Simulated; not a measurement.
# BN: rigid cleavage

Aim: for BN, open the crystal across a (0 0 1) plane.

Method: DFT r2SCAN, scalar-relativistic, plane waves, PAW.

### 1 The structure to begin with

The structure is hexagonal, space group P6_3mc (No. 186). The conventional cell has a = 2.554 Å, b = 2.554 Å, c = 4.227 Å, α = 90.00°, β = 90.00°, γ = 120.00°. B (site symmetry 3m) has 4 N at 1.57 to 1.58 Å in its first shell of neighbours. Around N (site symmetry 3m) lie 4 B at 1.57 to 1.58 Å.

As a file:

```cif
data_structure
_symmetry_space_group_name_H-M 'P6_3mc'
_symmetry_Int_Tables_number 186
_cell_length_a 2.5539
_cell_length_b 2.5539
_cell_length_c 4.2269
_cell_angle_alpha 90.000
_cell_angle_beta 90.000
_cell_angle_gamma 120.000
_cell_volume 23.88
loop_
_atom_site_label
_atom_site_type_symbol
_atom_site_symmetry_multiplicity
_atom_site_Wyckoff_symbol
_atom_site_fract_x
_atom_site_fract_y
_atom_site_fract_z
_atom_site_occupancy
B1 B 2 b 0.66667 0.33333 0.00028 1
N1 N 2 b 0.66667 0.33333 0.37472 1
```

It goes back to an entry of the Materials Project, which need not be the stable form.

The cell is taken as given, not relaxed at this level.

### 2 The reference cell

The cell is repeated 3 times, 12 atoms in all. Reference values: F = -3263.7952 eV; pressure -4.74 GPa; largest force 0.025 eV/Å; gap on the mesh 5.95 eV. It was computed beforehand with the settings of the runs below.

### 3 Next: rigid cleavage

The cut lies on the cell's a–b face, a (0 0 1) plane of area 5.65 Å², between layers 1.58 Å apart (N below, B above); the cell is 12.7 Å thick. Vector c is lengthened by d along the normal with the atoms' Cartesian places fixed: one unrelaxed cut per cell.

### 4 d = 1.00 Å

Input file input.yaml:

```yaml
crystal:
  lattice:
    - [-2.5539396017, 0.0, 0.0]
    - [-1.2769698008, -2.2117765748, 0.0]
    - [0.0, 0.0, 13.680565]
  atoms:
    - { symbol: B, position: [0.6666666667, 0.6666666667, 0.2122992373] }
    - { symbol: B, position: [0.6666666667, 0.6666666667, 0.5212671052] }
    - { symbol: B, position: [0.6666666667, 0.6666666667, 0.8302349731] }
    - { symbol: B, position: [0.3333333333, 0.3333333333, 0.0578153033] }
    - { symbol: B, position: [0.3333333333, 0.3333333333, 0.3667831712] }
    - { symbol: B, position: [0.3333333333, 0.3333333333, 0.6757510392] }
    - { symbol: "N", position: [0.6666666667, 0.6666666667, 0.0966068371] }
    - { symbol: "N", position: [0.6666666667, 0.6666666667, 0.405574705] }
    - { symbol: "N", position: [0.6666666667, 0.6666666667, 0.7145425729] }
    - { symbol: "N", position: [0.3333333333, 0.3333333333, 0.8690265069] }
    - { symbol: "N", position: [0.3333333333, 0.3333333333, 0.251090771] }
    - { symbol: "N", position: [0.3333333333, 0.3333333333, 0.560058639] }
basis:
  ecutwfc: 500
kpoints:
  mp_grid: { grid: [10, 10, 2] }
hamiltonian:
  xc: r2scan
scf:
  occupations: { method: gaussian, width: 0.05 }
output:
  forces: true
  stress: true
  eigenvalues: true
```

Command:

```
$ dft run input.yaml --threads 2 --pin off --max-ram 5120MiB --backend cpu --events-out ev --progress --plain --runs-dir out
```

What it wrote, cut to the lines that bear on the results:

```text
Warning: RAYON_NUM_THREADS=2 ignored (pool sized by the plan → 2); use --threads N
[...]
Pseudopotentials: kind: paw
Pseudopotential: B, paw, valence charge 3, recommended cutoff 500 eV (meta_gga), B.paw
Pseudopotential: N, paw, valence charge 5, recommended cutoff 500 eV (meta_gga), N.paw
Functional definition: r2SCAN
[...]
Crystal: 12 atoms, lattice volume = 77.278 Å³
Basis set: ecut = 500 eV, 1981 PW (Γ), exchange–correlation on 80×80×400 points (64 copies of the dense FFT grid, shifted against one another)
Bands: 36, of which v1, the nominal top of the filled ones, is band 24 counted from 1 (23 counted from 0)
Symmetry: 6 space group operations
Space group: P3m1 (ITA 156), of the structure as read, at distance tolerance 4.3e-5 Å
k-points: 28 of 200 (time reversal used)
[...]
SCF iter   1: F=—  HF=-3260.365395 eV  |F-HF|=—  |Δ(HF+E_count)|=         —  Δρ=1.73e-2  dr2=3.11e-1  dr2_τ=1.73e0  ethr=1.77e-3  ⟨swp⟩=6.0  Hψ=4609  notcnv=0  defer=97
[...]
SCF iter  11: F=-3260.864718 eV  HF=-3260.864718 eV  |F-HF|=7.76e-9  |Δ(HF+E_count)|=   5.67e-8  Δρ=4.91e-6  dr2=1.73e-8  dr2_τ=9.29e-10  ethr=2.08e-10  ⟨swp⟩=8.5  Hψ=4110  notcnv=0
[...]
SCF converged after 11 iterations
Free energy (F): -3260.864718 eV
[...]
E sigma→0 (E₀):  -3260.864718 eV
Fermi energy:    12.111451 eV
[...]
--- Forces (eV/Å), atoms counted from 1 ---
  atom   1  B     -0.00000000     0.00000000     0.88495091
  atom   2  B      0.00000000     0.00000000     0.71617157
  atom   3  B      0.00000000     0.00000000     3.25781852
  atom   4  B      0.00000000    -0.00000000    -0.32546958
  atom   5  B     -0.00000000    -0.00000000     0.71699760
  atom   6  B     -0.00000000    -0.00000000     0.83191016
  atom   7  N     -0.00000000    -0.00000000    -2.74736803
  atom   8  N     -0.00000000    -0.00000000    -0.71019720
[...]
--- Stress (GPa, compression-positive) ---
       -5.652587      -0.000000       0.000000
       -0.000000      -5.652587       0.000000
        0.000000       0.000000     -20.431139
  P = ⅓ Tr σ = -10.5788 GPa (-105.788 kbar)
--- Band table (eV; the first three rows and the last of 28) ---
[...]
```

Run time: 6.3 s. Hardware: 2 threads of Oxide Virtual Turin-like (Zen 5), shared host; peak memory 0.54 GiB.

### 5 d = 3.00 Å

Input file input.yaml:

```yaml
crystal:
  lattice:
    - [-2.5539396017, 0.0, 0.0]
    - [-1.2769698008, -2.2117765748, 0.0]
    - [0.0, 0.0, 15.680565]
  atoms:
    - { symbol: B, position: [0.6666666667, 0.6666666667, 0.1852212286] }
    - { symbol: B, position: [0.6666666667, 0.6666666667, 0.4547813497] }
    - { symbol: B, position: [0.6666666667, 0.6666666667, 0.7243414708] }
    - { symbol: B, position: [0.3333333333, 0.3333333333, 0.0504411681] }
    - { symbol: B, position: [0.3333333333, 0.3333333333, 0.3200012892] }
    - { symbol: B, position: [0.3333333333, 0.3333333333, 0.5895614103] }
    - { symbol: "N", position: [0.6666666667, 0.6666666667, 0.0842849804] }
    - { symbol: "N", position: [0.6666666667, 0.6666666667, 0.3538451015] }
    - { symbol: "N", position: [0.6666666667, 0.6666666667, 0.6234052226] }
    - { symbol: "N", position: [0.3333333333, 0.3333333333, 0.7581852831] }
    - { symbol: "N", position: [0.3333333333, 0.3333333333, 0.219065041] }
    - { symbol: "N", position: [0.3333333333, 0.3333333333, 0.488625162] }
basis:
  ecutwfc: 500
kpoints:
  mp_grid: { grid: [10, 10, 2] }
hamiltonian:
  xc: r2scan
scf:
  occupations: { method: gaussian, width: 0.05 }
output:
  forces: true
  stress: true
  eigenvalues: true
```

Command:

```
$ dft run input.yaml --threads 2 --pin off --max-ram 5120MiB --backend cpu --events-out ev --progress --plain --runs-dir out
```

What it wrote, cut to the lines that bear on the results:

```text
Warning: RAYON_NUM_THREADS=2 ignored (pool sized by the plan → 2); use --threads N
[...]
[... 4 set-up lines as earlier in the session ...]
[...]
Crystal: 12 atoms, lattice volume = 88.575 Å³
Basis set: ecut = 500 eV, 2253 PW (Γ), exchange–correlation on 80×80×480 points (64 copies of the dense FFT grid, shifted against one another)
Bands: 36, of which v1, the nominal top of the filled ones, is band 24 counted from 1 (23 counted from 0)
[... 1 set-up line as earlier in the session ...]
Space group: P3m1 (ITA 156), of the structure as read, at distance tolerance 4.5e-5 Å
k-points: 28 of 200 (time reversal used)
[...]
SCF converged after 22 iterations
Free energy (F): -3258.589258 eV
[...]
E sigma→0 (E₀):  -3258.583802 eV
Entropy (-TS):   -0.010913 eV (-0.909 meV/atom)
Fermi energy:    8.905308 eV
[...]
--- Forces (eV/Å), atoms counted from 1 ---
  atom   1  B     -0.00000000     0.00000000     0.95119885
  atom   2  B     -0.00000000     0.00000000     0.72335508
  atom   3  B     -0.00000000     0.00000000     3.10660406
  atom   4  B      0.00000000    -0.00000000     1.10008527
  atom   5  B      0.00000000    -0.00000000     0.68263185
  atom   6  B      0.00000000    -0.00000000     0.96028719
  atom   7  N     -0.00000000    -0.00000000    -1.66307700
  atom   8  N      0.00000000    -0.00000000    -0.69674016
[...]
--- Stress (GPa, compression-positive) ---
       -7.837088      -0.000000       0.000000
       -0.000000      -7.837088      -0.000000
        0.000000      -0.000000      -3.352500
  P = ⅓ Tr σ = -6.3422 GPa (-63.422 kbar)
--- Band table (eV; the first three rows and the last of 28) ---
[...]
```

Wall time 14 s (2 threads of Oxide Virtual Turin-like (Zen 5), shared host); peak memory 0.57 GiB.

### 6 At d = 0.50 Å

Input file input.yaml:

```yaml
crystal:
  lattice:
    - [-2.5539396017, 0.0, 0.0]
    - [-1.2769698008, -2.2117765748, 0.0]
    - [0.0, 0.0, 13.180565]
  atoms:
    - { symbol: B, position: [0.6666666667, 0.6666666667, 0.2203527326] }
    - { symbol: B, position: [0.6666666667, 0.6666666667, 0.5410411856] }
    - { symbol: B, position: [0.6666666667, 0.6666666667, 0.8617296387] }
    - { symbol: B, position: [0.3333333333, 0.3333333333, 0.0600085061] }
    - { symbol: B, position: [0.3333333333, 0.3333333333, 0.3806969591] }
    - { symbol: B, position: [0.3333333333, 0.3333333333, 0.7013854122] }
    - { symbol: "N", position: [0.6666666667, 0.6666666667, 0.1002715827] }
    - { symbol: "N", position: [0.6666666667, 0.6666666667, 0.4209600358] }
    - { symbol: "N", position: [0.6666666667, 0.6666666667, 0.7416484888] }
    - { symbol: "N", position: [0.3333333333, 0.3333333333, 0.9019927153] }
    - { symbol: "N", position: [0.3333333333, 0.3333333333, 0.2606158093] }
    - { symbol: "N", position: [0.3333333333, 0.3333333333, 0.5813042623] }
basis:
  ecutwfc: 500
kpoints:
  mp_grid: { grid: [10, 10, 2] }
hamiltonian:
  xc: r2scan
scf:
  occupations: { method: gaussian, width: 0.05 }
output:
  forces: true
  stress: true
  eigenvalues: true
  write_density: true
  write_potential: true
  elf: true
  volumetric_format: npy
```

Command:

```
$ dft run input.yaml --threads 2 --pin off --max-ram 5120MiB --backend cpu --events-out ev --progress --plain --runs-dir out
```

What it wrote, cut to the lines that bear on the results:

```text
[...]
SCF converged after 10 iterations
Free energy (F): -3262.477676 eV
[...]
E sigma→0 (E₀):  -3262.477676 eV
Fermi energy:    13.297301 eV
[...]
--- Forces (eV/Å), atoms counted from 1 ---
  atom   1  B      0.00000000     0.00000000     0.55591254
  atom   2  B      0.00000000     0.00000000     0.47170515
  atom   3  B      0.00000000     0.00000000     2.05961352
  atom   4  B     -0.00000000    -0.00000000    -1.52045825
  atom   5  B     -0.00000000    -0.00000000     0.47337390
  atom   6  B     -0.00000000    -0.00000000     0.51828765
  atom   7  N     -0.00000000     0.00000000    -2.08854555
  atom   8  N     -0.00000000    -0.00000000    -0.47015150
[...]
--- Stress (GPa, compression-positive) ---
       -5.574153      -0.000000       0.000000
       -0.000000      -5.574153       0.000000
        0.000000       0.000000     -21.578506
  P = ⅓ Tr σ = -10.9089 GPa (-109.089 kbar)
--- Band table (eV; the first three rows and the last of 28) ---
[...]
```

It took 6 s on 2 threads of Oxide Virtual Turin-like (Zen 5), shared host; peak memory 0.54 GiB.

Density in a lattice plane of the grid's cell (edges 2.55 and 13.18 Å, at 0.333 of the third edge), which holds B and N.

Ten even steps from ' ' (0.09 e/Å³) to '@' (3.55 e/Å³):
```
  ::--::    
::##@@##::  
..::::::..  
            
..........::
....  ......
  ..::..    
..**@@**..  
..==##++....
            
..      ....
::......::::
  ......    
  --**--    
::##@@##::..
  ......    
            
::......::::
....  ......
    ..      
```
Columns run along the first of these edges and rows up along the second, over one cell in 6 and 20 even steps from the bottom left corner. Atoms in the plane (fractional): B at (0.33, 0.06), B at (0.33, 0.38), B at (0.33, 0.70), N at (0.33, 0.90), N at (0.33, 0.26), N at (0.33, 0.58).

ELF in the same plane.

Values, 12 rows by 6 columns:
```
0.67 0.70 0.26 0.68 0.65 0.21
0.29 0.39 0.42 0.39 0.29 0.22
0.68 0.47 0.20 0.48 0.67 0.66
0.21 0.42 0.57 0.43 0.22 0.15
0.72 0.66 0.11 0.63 0.70 0.28
0.18 0.16 0.18 0.16 0.19 0.26
0.75 0.53 0.15 0.52 0.73 0.70
0.17 0.66 0.89 0.65 0.19 0.06
0.77 0.71 0.18 0.69 0.75 0.34
0.18 0.06 0.05 0.07 0.20 0.35
0.77 0.51 0.06 0.50 0.76 0.71
0.18 0.64 0.84 0.63 0.19 0.05
```
Columns run along the first of these edges and rows up along the second, over one cell in 6 and 12 even steps from the bottom left corner. Atoms in the plane (fractional): B at (0.33, 0.06), B at (0.33, 0.38), B at (0.33, 0.70), N at (0.33, 0.90), N at (0.33, 0.26), N at (0.33, 0.58).

Both are smooth fields of the valence electrons: close to the nuclei they are not physical.

The highest ELF values outside the cores: 0.93 on the B–N line, 0.8 Å from B.

### 7 At d = 2.00 Å

Input file input.yaml:

```yaml
crystal:
  lattice:
    - [-2.5539396017, 0.0, 0.0]
    - [-1.2769698008, -2.2117765748, 0.0]
    - [0.0, 0.0, 14.680565]
  atoms:
    - { symbol: B, position: [0.6666666667, 0.6666666667, 0.197837993] }
    - { symbol: B, position: [0.6666666667, 0.6666666667, 0.4857598134] }
    - { symbol: B, position: [0.6666666667, 0.6666666667, 0.7736816338] }
    - { symbol: B, position: [0.3333333333, 0.3333333333, 0.0538770827] }
    - { symbol: B, position: [0.3333333333, 0.3333333333, 0.3417989032] }
    - { symbol: B, position: [0.3333333333, 0.3333333333, 0.6297207236] }
    - { symbol: "N", position: [0.6666666667, 0.6666666667, 0.0900262431] }
    - { symbol: "N", position: [0.6666666667, 0.6666666667, 0.3779480636] }
    - { symbol: "N", position: [0.6666666667, 0.6666666667, 0.665869884] }
    - { symbol: "N", position: [0.3333333333, 0.3333333333, 0.8098307942] }
    - { symbol: "N", position: [0.3333333333, 0.3333333333, 0.2339871534] }
    - { symbol: "N", position: [0.3333333333, 0.3333333333, 0.5219089738] }
basis:
  ecutwfc: 500
kpoints:
  mp_grid: { grid: [10, 10, 2] }
hamiltonian:
  xc: r2scan
scf:
  occupations: { method: gaussian, width: 0.05 }
output:
  forces: true
  stress: true
  eigenvalues: true
```

Command:

```
$ dft run input.yaml --threads 2 --pin off --max-ram 5120MiB --backend cpu --events-out ev --progress --plain --runs-dir out
```

What it wrote, cut to the lines that bear on the results:

```text
Warning: RAYON_NUM_THREADS=2 ignored (pool sized by the plan → 2); use --threads N
[...]
[... 4 set-up lines as earlier in the session ...]
[...]
Crystal: 12 atoms, lattice volume = 82.927 Å³
Basis set: ecut = 500 eV, 2117 PW (Γ), exchange–correlation on 80×80×432 points (64 copies of the dense FFT grid, shifted against one another)
Bands: 36, of which v1, the nominal top of the filled ones, is band 24 counted from 1 (23 counted from 0)
[... 1 set-up line as earlier in the session ...]
Space group: P3m1 (ITA 156), of the structure as read, at distance tolerance 4.4e-5 Å
k-points: 28 of 200 (time reversal used)
[...]
SCF converged after 16 iterations
Free energy (F): -3259.063859 eV
[...]
E sigma→0 (E₀):  -3259.062705 eV
Entropy (-TS):   -0.002307 eV (-0.192 meV/atom)
Fermi energy:    10.348208 eV
[...]
--- Forces (eV/Å), atoms counted from 1 ---
  atom   1  B     -0.00000000    -0.00000000     1.03712463
  atom   2  B     -0.00000000     0.00000000     0.78282865
  atom   3  B      0.00000000    -0.00000000     3.93170962
  atom   4  B      0.00000000     0.00000000     1.23793469
  atom   5  B      0.00000000     0.00000000     0.76647784
  atom   6  B      0.00000000     0.00000000     1.04554604
  atom   7  N      0.00000000     0.00000000    -2.62850875
  atom   8  N      0.00000000     0.00000000    -0.75861789
[...]
--- Stress (GPa, compression-positive) ---
       -6.220867       0.000000       0.000000
        0.000000      -6.220867       0.000000
       -0.000000      -0.000000     -10.754593
  P = ⅓ Tr σ = -7.7321 GPa (-77.321 kbar)
--- Band table (eV; the first three rows and the last of 28) ---
[...]
```

Run time: 7.6 s. Hardware: 2 threads of Oxide Virtual Turin-like (Zen 5), shared host; peak memory 0.55 GiB.

### 8 At d = 6.00 Å

Input file input.yaml:

```yaml
crystal:
  lattice:
    - [-2.5539396017, 0.0, 0.0]
    - [-1.2769698008, -2.2117765748, 0.0]
    - [0.0, 0.0, 18.680565]
  atoms:
    - { symbol: B, position: [0.6666666667, 0.6666666667, 0.1554756783] }
    - { symbol: B, position: [0.6666666667, 0.6666666667, 0.3817458688] }
    - { symbol: B, position: [0.6666666667, 0.6666666667, 0.6080160592] }
    - { symbol: B, position: [0.3333333333, 0.3333333333, 0.0423405831] }
    - { symbol: B, position: [0.3333333333, 0.3333333333, 0.2686107736] }
    - { symbol: B, position: [0.3333333333, 0.3333333333, 0.494880964] }
    - { symbol: "N", position: [0.6666666667, 0.6666666667, 0.0707492581] }
    - { symbol: "N", position: [0.6666666667, 0.6666666667, 0.2970194485] }
    - { symbol: "N", position: [0.6666666667, 0.6666666667, 0.5232896389] }
    - { symbol: "N", position: [0.3333333333, 0.3333333333, 0.6364247342] }
    - { symbol: "N", position: [0.3333333333, 0.3333333333, 0.1838843533] }
    - { symbol: "N", position: [0.3333333333, 0.3333333333, 0.4101545437] }
basis:
  ecutwfc: 500
kpoints:
  mp_grid: { grid: [10, 10, 2] }
hamiltonian:
  xc: r2scan
scf:
  occupations: { method: gaussian, width: 0.05 }
output:
  forces: true
  stress: true
  eigenvalues: true
  write_density: true
  write_potential: true
  elf: true
  volumetric_format: npy
```

Command:

```
$ dft run input.yaml --threads 2 --pin off --max-ram 5120MiB --backend cpu --events-out ev --progress --plain --runs-dir out
```

What it wrote, cut to the lines that bear on the results:

```text
[...]
WARN: The output density's exchange-correlation potential varies sharply where the density is thin. Do not read a vacuum level from v_tot or v_xc, or from such a field of the output density. On a cell that repeats whose density bears no net charge and no dipole along the vacuum's axis use [...]
SCF converged after 27 iterations
Free energy (F): -3258.493881 eV
[...]
E sigma→0 (E₀):  -3258.486980 eV
Entropy (-TS):   -0.013802 eV (-1.150 meV/atom)
Fermi energy:    6.275373 eV
[...]
--- Forces (eV/Å), atoms counted from 1 ---
  atom   1  B      0.00000000     0.00000000     0.87654852
  atom   2  B      0.00000000     0.00000000     0.68297607
  atom   3  B      0.00000000     0.00000000     3.04901543
  atom   4  B     -0.00000000    -0.00000000     0.97370790
  atom   5  B     -0.00000000    -0.00000000     0.63021349
  atom   6  B     -0.00000000    -0.00000000     0.90187182
  atom   7  N     -0.00000000     0.00000000    -1.34334010
  atom   8  N     -0.00000000     0.00000000    -0.65239718
[...]
--- Stress (GPa, compression-positive) ---
       -6.891800      -0.000000       0.000000
       -0.000000      -6.891800      -0.000000
        0.000000      -0.000000      -1.663126
  P = ⅓ Tr σ = -5.1489 GPa (-51.489 kbar)
--- Band table (eV; the first three rows and the last of 28) ---
[...]
```

Wall time 24 s (2 threads of Oxide Virtual Turin-like (Zen 5), shared host); peak memory 0.63 GiB.

Density in a lattice plane of the grid's cell (edges 2.55 and 18.68 Å, at 0.333 of the third edge), which holds B and N.

Ten even steps from ' ' (0.00 e/Å³) to '@' (3.47 e/Å³):
```
            
            
            
            
            
            
..**@@**..  
..::--::....
..      ....
::::  ::::::
  ::==::    
::##@@##::..
            
::......::::
..........  
..++@@**..  
..::--::....
..      ....
::::..::::::
            
```
Columns run along the first of these edges and rows up along the second, over one cell in 6 and 20 even steps from the bottom left corner. Atoms in the plane (fractional): B at (0.33, 0.04), B at (0.33, 0.27), B at (0.33, 0.49), N at (0.33, 0.64), N at (0.33, 0.18), N at (0.33, 0.41).

ELF in the same plane.

Values, 12 rows by 6 columns:
```
0.14 0.26 0.33 0.26 0.15 0.10
0.00 0.00 0.00 0.00 0.00 0.00
0.01 0.06 0.13 0.07 0.01 0.00
0.53 0.83 0.84 0.83 0.52 0.10
0.25 0.32 0.36 0.32 0.26 0.25
0.74 0.37 0.01 0.38 0.73 0.67
0.68 0.65 0.15 0.63 0.66 0.24
0.29 0.08 0.04 0.09 0.31 0.47
0.33 0.31 0.29 0.31 0.33 0.27
0.77 0.78 0.43 0.77 0.75 0.34
0.61 0.37 0.18 0.39 0.60 0.63
0.35 0.66 0.75 0.66 0.35 0.15
```
Columns run along the first of these edges and rows up along the second, over one cell in 6 and 12 even steps from the bottom left corner. Atoms in the plane (fractional): B at (0.33, 0.04), B at (0.33, 0.27), B at (0.33, 0.49), N at (0.33, 0.64), N at (0.33, 0.18), N at (0.33, 0.41).

Both are smooth fields of the valence electrons: close to the nuclei they are not physical.

Maxima of ELF outside the ion cores: 0.93 on the B–N line, 0.8 Å from B; 0.88 beside N, off the lines to its neighbours, 0.8 Å from N.

### 9 At d = -0.30 Å

Input file input.yaml:

```yaml
crystal:
  lattice:
    - [-2.5539396017, 0.0, 0.0]
    - [-1.2769698008, -2.2117765748, 0.0]
    - [0.0, 0.0, 12.380565]
  atoms:
    - { symbol: B, position: [0.6666666667, 0.6666666667, 0.2345913547] }
    - { symbol: B, position: [0.6666666667, 0.6666666667, 0.5760018638] }
    - { symbol: B, position: [0.6666666667, 0.6666666667, 0.9174123729] }
    - { symbol: B, position: [0.3333333333, 0.3333333333, 0.0638861001] }
    - { symbol: B, position: [0.3333333333, 0.3333333333, 0.4052966092] }
    - { symbol: B, position: [0.3333333333, 0.3333333333, 0.7467071184] }
    - { symbol: "N", position: [0.6666666667, 0.6666666667, 0.1067508724] }
    - { symbol: "N", position: [0.6666666667, 0.6666666667, 0.4481613815] }
    - { symbol: "N", position: [0.6666666667, 0.6666666667, 0.7895718906] }
    - { symbol: "N", position: [0.3333333333, 0.3333333333, 0.9602771452] }
    - { symbol: "N", position: [0.3333333333, 0.3333333333, 0.2774561269] }
    - { symbol: "N", position: [0.3333333333, 0.3333333333, 0.6188666361] }
basis:
  ecutwfc: 500
kpoints:
  mp_grid: { grid: [10, 10, 2] }
hamiltonian:
  xc: r2scan
scf:
  occupations: { method: gaussian, width: 0.05 }
output:
  forces: true
  stress: true
  eigenvalues: true
```

Command:

```
$ dft run input.yaml --threads 2 --pin off --max-ram 5120MiB --backend cpu --events-out ev --progress --plain --runs-dir out
```

What it wrote, cut to the lines that bear on the results:

```text
[...]
SCF converged after 9 iterations
Free energy (F): -3262.241804 eV
[...]
E sigma→0 (E₀):  -3262.241804 eV
Fermi energy:    14.437656 eV
[...]
--- Forces (eV/Å), atoms counted from 1 ---
  atom   1  B     -0.00000000     0.00000000    -0.26090853
  atom   2  B     -0.00000000     0.00000000    -0.26397284
  atom   3  B     -0.00000000     0.00000000    -1.84806254
  atom   4  B     -0.00000000    -0.00000000    11.41872696
  atom   5  B      0.00000000     0.00000000    -0.26195904
  atom   6  B      0.00000000     0.00000000    -0.29501534
  atom   7  N      0.00000000    -0.00000000     2.65058943
  atom   8  N      0.00000000     0.00000000     0.26241575
[...]
--- Stress (GPa, compression-positive) ---
       -2.739154      -0.000000      -0.000000
       -0.000000      -2.739154       0.000000
       -0.000000       0.000000      39.623936
  P = ⅓ Tr σ = 11.3819 GPa (113.819 kbar)
--- Band table (eV; the first three rows and the last of 28) ---
[...]
```

Wall time 4.4 s (2 threads of Oxide Virtual Turin-like (Zen 5), shared host); peak memory 0.52 GiB.

(Part 1 of 2 ends here.)
